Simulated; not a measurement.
**SiAsH₃ (triplet): correlated methods under varied settings at a displaced geometry (v2)**

Aim: run SiAsH₃ (triplet) at one geometry under a spread of methods and options, and see what each costs and gives.

Program: an electronic-structure code, Gaussian basis. Level of theory: the settings change from run to run. These are calculated values, not measurements.

23 further runs of the same task are left out: 2 for a known fault of the program, 13 that didn't finish, 8 set aside as unsound or not needed.

**1. The system**

The geometry is a PBE0/def2-TZVP stationary point (not a proven minimum) with its atoms shifted at random (size 0.100 Å). No spin-orbit coupling is included. The filled d shell of As may be among the frozen orbitals whatever the setting's name suggests; the logs give the count.

5 atoms, charge 0, spin multiplicity 3.

Atoms are counted from 1 here; the program's logs count them from 0.

Bond lengths: Si1–As2 2.192 Å, Si1–H3 1.500 Å, Si1–H4 1.546 Å, Si1–H5 1.640 Å. Angles: As2–Si1–H3 113.5°, As2–Si1–H4 109.6°, As2–Si1–H5 112.8°, H3–Si1–H4 108.8°, H3–Si1–H5 107.0°, H4–Si1–H5 104.7°.

**2. MP2 on UHF/cc-pVDZ**

in.yaml

```yaml
crystal:
  periodic: [false, false, false]
  atoms:
    - {symbol: Si, position_ang: [-1.532125, -0.015517, -0.003530]}
    - {symbol: As, position_ang: [0.659701, 0.009304, 0.002170]}
    - {symbol: H, position_ang: [-2.145785, 1.353101, 0.003263]}
    - {symbol: H, position_ang: [-2.045030, -0.798358, 1.227572]}
    - {symbol: H, position_ang: [-2.154163, -0.813914, -1.293768]}
basis:
  gaussian: {orbitals: cc-pVDZ}
magnetization: {spin_polarized: true, initial_magnetization: 2}
correlation: {method: mp2, electrons: outside_noble_gas}
```

Launch:

```console
$ dft run in.yaml --threads 1 --pin off --events-out ev --progress --plain --max-ram 2393MiB
```

Output:

```text
Functional definition: HF
  name "HF"
  cite "Fock, Z. Phys. 61, 126 (1930) doi:10.1007/BF01340294"
  parent pbe
  exchange = exact_x
  correlation = 0
640 factors; integrals over basis functions are off by at most 1.1e-3 eV
mean field evaluation 1: about -68702.9072 eV, gradient 8.0e0 eV
mean field evaluation 2: about -68702.9093 eV, gradient 8.0e0 eV
mean field evaluation 4: about -68703.9489 eV, gradient 6.9e-1 eV
mean field evaluation 8: about -68703.9581 eV, gradient 6.1e-3 eV
mean field -68703.95806162 eV, -2524.8238895492 hartree, gradient 1.2e-6 eV, S^2 2.015899; 0 other end points of the search recorded, 0 dependent functions left out
19 core orbitals not correlated: weight in the atoms' cores, before any rotation towards them, 1.000 or more for the frozen orbitals, at most 0.000 for the correlated occupied ones
reference -68703.95806162 eV, -2524.8238895492 hartree; 7, 5 occupied and 34, 36 virtual orbitals, 640 factors
second order -4.66963813 eV of doubles, -0.00000000 eV of singles
Total energy: -68708.62769976 eV, -2524.9954955855 hartree
```

Run time: 0.94 s. Hardware: 1 thread of Arm Neoverse V2, shared host.

From the report: ⟨S²⟩ of the determinant 2.016 (pure triplet: 2.00).

**3. CASSCF(4,4)/6-31G**

in.yaml, as its differences from that of step 2:

```diff
@@ -9,4 +9,5 @@
 basis:
-  gaussian: {orbitals: cc-pVDZ}
-magnetization: {spin_polarized: true, initial_magnetization: 2}
-correlation: {method: mp2, electrons: outside_noble_gas}
+  gaussian: {orbitals: 6-31G}
+magnetization: {spin_polarized: false, initial_magnetization: 2}
+correlation: {active_space: {window: {electrons: 4, orbitals: 4}}}
+output: {forces: true}
```

Launched as before.

Output, shortened:

```text
Functional definition: HF
  name "HF"
  cite "Fock, Z. Phys. 61, 126 (1930) doi:10.1007/BF01340294"
  parent pbe
[...]
486 factors; integrals over basis functions are off by at most 2.4e-4 eV
[...]
mean field -68693.40068127 eV, -2524.4359129772 hartree, gradient 1.4e-6 eV, S^2 2.000000; 0 other end points of the search recorded, 0 dependent functions left out
reference -68693.40068127 eV, -2524.4359129772 hartree; 26, 24 occupied and 22, 24 virtual orbitals, 486 factors
state -68693.88366522 eV, -2524.4536623100 hartree
[...]
Total energy: -68693.88366522 eV, -2524.4536623100 hartree
Atom 0 at    -1.532125    -0.015517    -0.003530 Å, force    -4.570265    -1.185054    -0.401725 eV/Å
Atom 1 at     0.659701     0.009304     0.002170 Å, force     3.690209     0.080038    -0.054895 eV/Å
Atom 2 at    -2.145785     1.353101     0.003263 Å, force     0.068822    -0.115636     0.026522 eV/Å
Atom 3 at    -2.045030    -0.798358     1.227572 Å, force     0.219099     0.498555    -0.628825 eV/Å
Atom 4 at    -2.154163    -0.813914    -1.293768 Å, force     0.592134     0.722097     1.058923 eV/Å
Dipole moment:    -0.109608     0.039495    -0.004221 e Å
```

It took 1.7 s on 1 thread of Arm Neoverse V2, shared host.

From the report: 36 determinants; active occupations 1.97, 1.00, 1.00, 0.03.

**4. NEVPT2(10,6)/6-31G***

in.yaml, as its differences from that of step 3:

```diff
@@ -9,5 +9,4 @@
 basis:
-  gaussian: {orbitals: 6-31G}
+  gaussian: {orbitals: "6-31G*"}
 magnetization: {spin_polarized: false, initial_magnetization: 2}
-correlation: {active_space: {window: {electrons: 4, orbitals: 4}}}
-output: {forces: true}
+correlation: {method: sc_nevpt2, electrons: outside_noble_gas, active_space: {window: {electrons: 10, orbitals: 6}}}
```

Launched as before.

Output:

```text
Functional definition: HF
  name "HF"
  cite "Fock, Z. Phys. 61, 126 (1930) doi:10.1007/BF01340294"
  parent pbe
  exchange = exact_x
  correlation = 0
592 factors; integrals over basis functions are off by at most 1.0e-3 eV
mean field evaluation 1: about -68695.2153 eV, gradient 9.6e0 eV
mean field evaluation 2: about -68695.2348 eV, gradient 9.6e0 eV
mean field evaluation 4: about -68696.1980 eV, gradient 9.6e-1 eV
mean field evaluation 8: about -68696.2023 eV, gradient 5.6e-2 eV
mean field -68696.20230059 eV, -2524.5388705883 hartree, gradient 1.1e-6 eV, S^2 2.000000; 0 other end points of the search recorded, 0 dependent functions left out
reference -68696.20230059 eV, -2524.5388705883 hartree; 26, 24 occupied and 34, 36 virtual orbitals, 592 factors
state -68696.20257791 eV, -2524.5388807795 hartree
state -68696.20257791 eV, -2524.5388807795 hartree; corrected -68699.94665660 eV, -2524.6764731336 hartree
WARN: 4 active orbitals are nearly empty or full. The corrections depend on them more than the energy does, and are more stable in an active space without them
Total energy: -68699.94665660 eV, -2524.6764731336 hartree
```

It took 1.9 s on 1 thread of Arm Neoverse V2, shared host.

From the report: 36 determinants; active occupations 2.00, 2.00, 2.00, 2.00, 1.00, 1.00. The report marks this result as in doubt.

**5. BCCD on ROHF/cc-pVDZ**

in.yaml, as its differences from that of step 4:

```diff
@@ -9,4 +9,4 @@
 basis:
-  gaussian: {orbitals: "6-31G*"}
+  gaussian: {orbitals: cc-pVDZ}
 magnetization: {spin_polarized: false, initial_magnetization: 2}
-correlation: {method: sc_nevpt2, electrons: outside_noble_gas, active_space: {window: {electrons: 10, orbitals: 6}}}
+correlation: {method: bccd, electrons: outside_noble_gas}
```

The command is unchanged.

Output, shortened:

```text
Functional definition: HF
  name "HF"
  cite "Fock, Z. Phys. 61, 126 (1930) doi:10.1007/BF01340294"
  parent pbe
[...]
640 factors; integrals over basis functions are off by at most 1.1e-3 eV
[...]
mean field -68703.81775221 eV, -2524.8187332733 hartree, gradient 2.9e-6 eV, S^2 2.000000; 1 other end points of the search recorded, 0 dependent functions left out
[...]
determinant -68703.81775221 eV, -2524.8187332733 hartree, with singles and doubles -68709.71371531 eV, -2525.0354059209 hartree
determinant -68701.16549902 eV, -2524.7212647663 hartree, with singles and doubles -68707.11770101 eV, -2524.9400041550 hartree
19 core orbitals not correlated: weight in the atoms' cores, before any rotation towards them, 1.000 or more for the frozen orbitals, at most 0.000 for the correlated occupied ones
reference -68703.81775221 eV, -2524.8187332733 hartree; 7, 5 occupied and 34, 36 virtual orbitals, 640 factors
second order -4.74482581 eV of doubles, -0.07748506 eV of singles
cycle   1  -5.89441464 eV  change    1.5e-3 eV  update   4.4e-3
[...]
cycle   8  -5.89271229 eV  change   -2.0e-6 eV  update   7.6e-6
Total energy: -68709.71046450 eV, -2525.0352864557 hartree
```

It took 3.6 s on 1 thread of Arm Neoverse V2, shared host.

From the report: correlation -5.8927 eV; largest double amplitude 0.04.

**6. MRCISD+Q(relaxed)(2,6)/STO-3G**

in.yaml, as its differences from that of step 5:

```diff
@@ -9,4 +9,4 @@
 basis:
-  gaussian: {orbitals: cc-pVDZ}
+  gaussian: {orbitals: STO-3G}
 magnetization: {spin_polarized: false, initial_magnetization: 2}
-correlation: {method: bccd, electrons: outside_noble_gas}
+correlation: {method: fic_mrcisd_q_relaxed, electrons: valence, active_space: {window: {electrons: 2, orbitals: 6}}}
```

Launched as before.

Output, shortened:

```text
Functional definition: HF
  name "HF"
  cite "Fock, Z. Phys. 61, 126 (1930) doi:10.1007/BF01340294"
  parent pbe
[...]
307 factors; integrals over basis functions are off by at most 3.6e-5 eV
[...]
mean field -67935.82206335 eV, -2496.5954122741 hartree, gradient 8.7e-6 eV, S^2 2.000000; 0 other end points of the search recorded, 0 dependent functions left out
reference -67935.82206335 eV, -2496.5954122741 hartree; 26, 24 occupied and 4, 6 virtual orbitals, 307 factors
state -67935.82255766 eV, -2496.5954304397 hartree
contracted CI cycle   1: correlation 0.00000000 eV, 0.0000000000 hartree, residual 8.45e0 eV
contracted CI cycle   2: correlation -1.97729238 eV, -0.0726641548 hartree, residual 1.86e0 eV
contracted CI cycle   3: correlation -2.07060687 eV, -0.0760933991 hartree, residual 5.17e-1 eV
contracted CI cycle   4: correlation -2.07842167 eV, -0.0763805874 hartree, residual 1.36e-1 eV
contracted CI cycle   5: correlation -2.07896494 eV, -0.0764005522 hartree, residual 5.09e-2 eV
contracted CI cycle   6: correlation -2.07903737 eV, -0.0764032141 hartree, residual 1.70e-2 eV
contracted CI cycle   7: correlation -2.07904526 eV, -0.0764035040 hartree, residual 4.53e-3 eV
contracted CI cycle   8: correlation -2.07904584 eV, -0.0764035252 hartree, residual 1.46e-3 eV
state -67935.82255766 eV, -2496.5954304397 hartree; corrected -67938.03642213 eV, -2496.6767884583 hartree
Total energy: -67938.03642213 eV, -2496.6767884583 hartree
```

Wall time 0.54 s (1 thread of Arm Neoverse V2, shared host).

From the report: 36 determinants; active occupations 1.00, 1.00, 0.00, 0.00, 0.00, 0.00.

**7. MP2 on UHF/6-31G**

in.yaml, as its differences from that of step 6:

```diff
@@ -9,4 +9,5 @@
 basis:
-  gaussian: {orbitals: STO-3G}
-magnetization: {spin_polarized: false, initial_magnetization: 2}
-correlation: {method: fic_mrcisd_q_relaxed, electrons: valence, active_space: {window: {electrons: 2, orbitals: 6}}}
+  gaussian: {orbitals: 6-31G}
+magnetization: {spin_polarized: true, initial_magnetization: 2}
+correlation: {method: mp2, electrons: valence}
+output: {forces: true}
```

Same command.

Output, shortened:

```text
Functional definition: HF
  name "HF"
  cite "Fock, Z. Phys. 61, 126 (1930) doi:10.1007/BF01340294"
  parent pbe
[...]
486 factors; integrals over basis functions are off by at most 2.4e-4 eV
[...]
mean field -68693.48422219 eV, -2524.4389830495 hartree, gradient 3.0e-6 eV, S^2 2.013163; 0 other end points of the search recorded, 0 dependent functions left out
14 core orbitals not correlated: weight in the atoms' cores, before any rotation towards them, 1.000 or more for the frozen orbitals, at most 0.000 for the correlated occupied ones
reference -68693.48422219 eV, -2524.4389830495 hartree; 12, 10 occupied and 22, 24 virtual orbitals, 486 factors
second order -6.29096689 eV of doubles, -0.00000000 eV of singles
[...]
Total energy: -68699.77518908 eV, -2524.6701718185 hartree
Atom 0 at    -1.532125    -0.015517    -0.003530 Å, force    -4.391723    -1.372356    -0.782363 eV/Å
Atom 1 at     0.659701     0.009304     0.002170 Å, force     3.713115     0.071691    -0.055312 eV/Å
Atom 2 at    -2.145785     1.353101     0.003263 Å, force    -0.076230     0.130979     0.017754 eV/Å
Atom 3 at    -2.045030    -0.798358     1.227572 Å, force     0.105563     0.344963    -0.411976 eV/Å
Atom 4 at    -2.154163    -0.813914    -1.293768 Å, force     0.649274     0.824723     1.231897 eV/Å
Dipole moment:    -0.086426     0.047423     0.018540 e Å
```

It took 1.3 s on 1 thread of Arm Neoverse V2, shared host.

From the report: ⟨S²⟩ of the determinant 2.013 (pure triplet: 2.00).

**8. BCCD(T) on UHF/6-31G**

in.yaml, as its differences from that of step 7:

```diff
@@ -11,3 +11,4 @@
 magnetization: {spin_polarized: true, initial_magnetization: 2}
-correlation: {method: mp2, electrons: valence}
-output: {forces: true}
+correlation: {method: bccd_t, electrons: outside_noble_gas}
+accuracy: high
+scf: {lower_state_search: off}
```

The command is unchanged.

Output, shortened:

```text
Functional definition: HF
  name "HF"
  cite "Fock, Z. Phys. 61, 126 (1930) doi:10.1007/BF01340294"
  parent pbe
[...]
896 factors; integrals over basis functions are off by at most 4.7e-9 eV
[...]
mean field -68693.48457911 eV, -2524.4389961661 hartree, gradient 2.8e-8 eV, S^2 2.013160; 0 other end points of the search recorded, 0 dependent functions left out
19 core orbitals not correlated: weight in the atoms' cores, before any rotation towards them, 0.999 or more for the frozen orbitals, at most 0.000 for the correlated occupied ones
reference -68693.48457911 eV, -2524.4389961661 hartree; 7, 5 occupied and 22, 24 virtual orbitals, 896 factors
second order -2.27349337 eV of doubles, -0.00000000 eV of singles
cycle   1  -2.78110724 eV  change   -5.1e-1 eV  update   6.3e-2
[...]
cycle  23  -3.02702721 eV  change  -3.2e-10 eV  update  8.1e-10
perturbative correction -0.05383250 eV, -0.0019783080 hartree
Total energy: -68696.56543883 eV, -2524.5522156724 hartree
Checks for a lower state left out: stability, starts, cluster_reference, orbital_swaps, neighbouring_geometries, increment
```

Run time: 2.2 s. Hardware: 1 thread of Arm Neoverse V2, shared host.

From the report: ⟨S²⟩ of the determinant 2.013 (pure triplet: 2.00); correlation -3.0809 eV; largest double amplitude 0.05.

**9. CCSD(T)/cc-pVDZ**

in.yaml, as its differences from that of step 8:

```diff
@@ -9,6 +9,7 @@
 basis:
-  gaussian: {orbitals: 6-31G}
+  gaussian: {orbitals: cc-pVDZ}
 magnetization: {spin_polarized: true, initial_magnetization: 2}
-correlation: {method: bccd_t, electrons: outside_noble_gas}
-accuracy: high
+hamiltonian: {xc: {name: PBE}}
+correlation: {method: ccsd_t, electrons: outside_noble_gas}
 scf: {lower_state_search: off}
+output: {forces: true}
```

Same command.

Output, shortened:

```text
Functional definition: PBE
  name "PBE"
  cite "Perdew, Burke & Ernzerhof, Phys. Rev. Lett. 77, 3865 (1996) doi:10.1103/PhysRevLett.77.3865"
  parent pbe
[...]
640 factors; integrals over basis functions are off by at most 1.1e-3 eV
[...]
mean field -68751.94865025 eV, -2526.5875111523 hartree, gradient 4.2e-6 eV, S^2 2.003708; 0 other end points of the search recorded, 0 dependent functions left out
19 core orbitals not correlated: weight in the atoms' cores, before any rotation towards them, 1.000 or more for the frozen orbitals, at most 0.000 for the correlated occupied ones
reference -68703.14020437 eV, -2524.7938338494 hartree; 7, 5 occupied and 34, 36 virtual orbitals, 640 factors
second order -5.04238962 eV of doubles, -0.36677774 eV of singles
cycle   1  -6.01320689 eV  change   -6.1e-1 eV  update   6.3e-2
[...]
cycle  12  -6.27171350 eV  change   -3.3e-8 eV  update   1.9e-6
perturbative correction -0.16274882 eV, -0.0059809090 hartree
[...]
Total energy: -68709.57466670 eV, -2525.0302959786 hartree
Atom 0 at    -1.532125    -0.015517    -0.003530 Å, force    -4.023379    -1.366271    -0.772107 eV/Å
Atom 1 at     0.659701     0.009304     0.002170 Å, force     3.053831     0.062299    -0.048668 eV/Å
Atom 2 at    -2.145785     1.353101     0.003263 Å, force     0.032082    -0.065693     0.019482 eV/Å
Atom 3 at    -2.045030    -0.798358     1.227572 Å, force     0.203363     0.453782    -0.569211 eV/Å
Atom 4 at    -2.154163    -0.813914    -1.293768 Å, force     0.734102     0.915884     1.370503 eV/Å
Dipole moment:     0.015280     0.042226     0.017049 e Å
Checks for a lower state left out: starts, cluster_reference, orbital_swaps, neighbouring_geometries, increment
```

Wall time 8.5 s (1 thread of Arm Neoverse V2, shared host).

From the report: ⟨S²⟩ of the determinant 2.004 (pure triplet: 2.00); correlation -6.4345 eV; T1 0.027; largest double amplitude 0.04. The orbitals are Kohn-Sham ones, so correlation energy and T1 don't compare with those on Hartree-Fock orbitals.

**10. CCSD(T)/cc-pVDZ**

in.yaml, as its differences from that of step 9:

```diff
@@ -11,5 +11,4 @@
 magnetization: {spin_polarized: true, initial_magnetization: 2}
-hamiltonian: {xc: {name: PBE}}
-correlation: {method: ccsd_t, electrons: outside_noble_gas}
+hamiltonian: {xc: {name: B3LYP}, pseudopotentials: {relativity: scalar}}
+correlation: {method: ccsd_t, electrons: outside_noble_gas, diis_vectors: 4}
 scf: {lower_state_search: off}
-output: {forces: true}
```

Launched as before.

Output, shortened:

```text
Functional definition: B3LYP
  name "B3LYP"
  cite "Stephens, Devlin, Chabalowski & Frisch, J. Phys. Chem. 98, 11623 (1994) doi:10.1021/j100096a001"
  cite "Becke, Phys. Rev. A 38, 3098 (1988) doi:10.1103/PhysRevA.38.3098"
  cite "Lee, Yang & Parr, Phys. Rev. B 37, 785 (1988) doi:10.1103/PhysRevB.37.785"
  cite "Vosko, Wilk & Nusair, Can. J. Phys. 58, 1200 (1980) doi:10.1139/p80-159"
[...]
641 factors; integrals over basis functions are off by at most 1.1e-3 eV
[...]
mean field -69309.85192361 eV, -2547.0900782879 hartree, gradient 3.1e-6 eV, S^2 2.003960; 0 other end points of the search recorded, 0 dependent functions left out
19 core orbitals not correlated: weight in the atoms' cores, before any rotation towards them, 1.000 or more for the frozen orbitals, at most 0.000 for the correlated occupied ones
reference -69246.23029064 eV, -2544.7520264003 hartree; 7, 5 occupied and 34, 36 virtual orbitals, 641 factors
second order -4.95298794 eV of doubles, -0.24112906 eV of singles
cycle   1  -5.83799382 eV  change   -6.5e-1 eV  update   6.3e-2
[...]
cycle  10  -6.08794250 eV  change    8.3e-6 eV  update   7.6e-6
perturbative correction -0.15682900 eV, -0.0057633596 hartree
Total energy: -69252.47506215 eV, -2544.9815175203 hartree
Relativity: scalar
Checks for a lower state left out: stability, starts, cluster_reference, orbital_swaps, neighbouring_geometries, increment
```

It took 2.7 s on 1 thread of Arm Neoverse V2, shared host.

From the report: ⟨S²⟩ of the determinant 2.004 (pure triplet: 2.00); correlation -6.2448 eV; T1 0.018; largest double amplitude 0.04. The orbitals are Kohn-Sham ones, so correlation energy and T1 don't compare with those on Hartree-Fock orbitals.

**11. All runs side by side**

Where basis and cores are those of an earlier UCCSDT(Q)/cc-pVDZ run (-68709.9021 eV), and the state is the same kind, the miss against it is given. † marks a result that the program doubts.

```tsv
level	correlated	functions	energy (eV)	from UCCSDT(Q) (meV)	time
MP2 on UHF/cc-pVDZ	outside noble gas	60	-68708.6277	1274.4	0.94 s
CASSCF(4,4)/6-31G		48	-68693.8837		1.7 s
NEVPT2(10,6)/6-31G* †	outside noble gas	60	-68699.9467		1.9 s
BCCD on ROHF/cc-pVDZ	outside noble gas	60	-68709.7105	191.6	3.6 s
MRCISD+Q(relaxed)(2,6)/STO-3G	valence	30	-67938.0364		0.54 s
MP2 on UHF/6-31G	valence	48	-68699.7752		1.3 s
BCCD(T) on UHF/6-31G	outside noble gas	48	-68696.5654		2.2 s
CCSD(T)/cc-pVDZ (on PBE orbitals)	outside noble gas	60	-68709.5747	327.4	8.5 s
CCSD(T)/cc-pVDZ (on B3LYP orbitals, relativity set)	outside noble gas	60	-69252.4751		2.7 s
```

**12. Outcome**

| quantity | value |
| --- | --- |
| runs | 9 |
| quickest | MRCISD+Q(relaxed)(2,6)/STO-3G, 0.54 s |
| slowest | CCSD(T)/cc-pVDZ (on PBE orbitals), 8.5 s |

**Reading.** Total energies in different bases, with other cores or another treatment of relativity can't be set against each other. CCSD(T)/cc-pVDZ (on PBE orbitals) took 16 times as long as MRCISD+Q(relaxed)(2,6)/STO-3G; the jobs differ in more than the method. Among the correlated runs with a miss given, it spans +192 to +1274 meV. Cores frozen from Kohn-Sham orbitals shift the total energy.
